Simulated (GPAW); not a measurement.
PrAs3 in GPAW: convergence with k mesh

Input of the first run (k mesh 2 × 2 × 2); the others differ in this setting and in those tied to it:

Contents of run.py:

```python
from ase.dft.bandgap import bandgap
from ase.io import read, write
from ase.units import GPa
from gpaw import GPAW, PW

atoms = read('PrAs3.xyz')
atoms.set_initial_magnetic_moments([2.0, 0.0, 0.0, 0.0])

calc = GPAW(mode=PW(800),
            xc='LDA',
            kpts={'size': (2, 2, 2), 'gamma': True},
            occupations={'name': 'fermi-dirac', 'width': 0.05},
            nbands=30,
            convergence={'density': 1e-05, 'energy': 1e-05},
            maxiter=100,
            txt='gpaw.txt')
atoms.calc = calc
energy = atoms.get_potential_energy()
forces = atoms.get_forces()
stress = atoms.get_stress()
calc.write('gs.gpw')
write('result.traj', atoms)
print(f'Energy: {energy:.6f} eV')
print('Forces (eV/A):')
print(forces.round(4))
print('Stress (GPa):', (stress / GPa).round(3))
print('Moments:', calc.get_magnetic_moments().round(3))
print('Fermi level:', round(calc.get_fermi_level(), 4), 'eV')
print(f'Gap: {bandgap(calc)[0]:.4f} eV, direct: {bandgap(calc, direct=True)[0]:.4f} eV')
```

Contents of PrAs3.xyz:

```xyz
4
Lattice="4.4686140000 0.0000000000 0.0000000000 0.0000000000 4.4686140000 0.0000000000 0.0000000000 0.0000000000 4.4686140000" Properties=species:S:1:pos:R:3 pbc="T T T"
Pr     0.0000000000      0.0000000000      0.0000000000
As     2.2343070000      2.2343070000      0.0000000000
As     2.2343070000      0.0000000000      2.2343070000
As     0.0000000000      2.2343070000      2.2343070000
```

Potentials or basis: the program's PAW data sets (release 1.2.1) made for this functional, pw.

Command:

```sh
$ OMP_NUM_THREADS=1 python run.py
```

The cell comes from a database or a generator and needn't be the stable form of this composition.

Hardware: 1 thread of Arm Neoverse N1, on a shared host.

```csv
k mesh,"energy less the tightest run, at zero smearing (meV/atom)",pressure (GPa),largest site moment (μB),SCF cycles,CPU time (s),peak memory (GiB)
2 × 2 × 2,-92.56,-10.29,1.45,19,70,0.24
3 × 3 × 3,75.70,-9.74,1.84,29,110,0.23
4 × 4 × 4,-1.60,-9.90,1.92,22,180,0.27
5 × 5 × 5,4.88,-9.74,1.83,24,200,0.27
6 × 6 × 6,6.02,-10.00,1.78,22,330,0.32
7 × 7 × 7,-6.65,-10.01,1.81,20,310,0.32
8 × 8 × 8,0.00,-9.89,1.83,23,600,0.41
```

Not settled before the last step: the energy (to 1 meV/atom), the pressure (to 0.1 GPa), the largest site moment (to 0.02 μB). Meshes of other sizes hit other points, so gaps and Fermi surfaces needn't settle smoothly. The tightest run that finished is the yardstick and may itself not be fully converged.

Caveat, for the tightest run too: one-centre terms of the f shell are cut off; the magnetic or orbital state may not be the lowest; spin-orbit coupling is left out, which moves the levels of the heavy elements; without U or exact exchange the f levels are misplaced, which can close gaps and shift moments and volumes. The state reached can hang on the start; a lower one may exist.
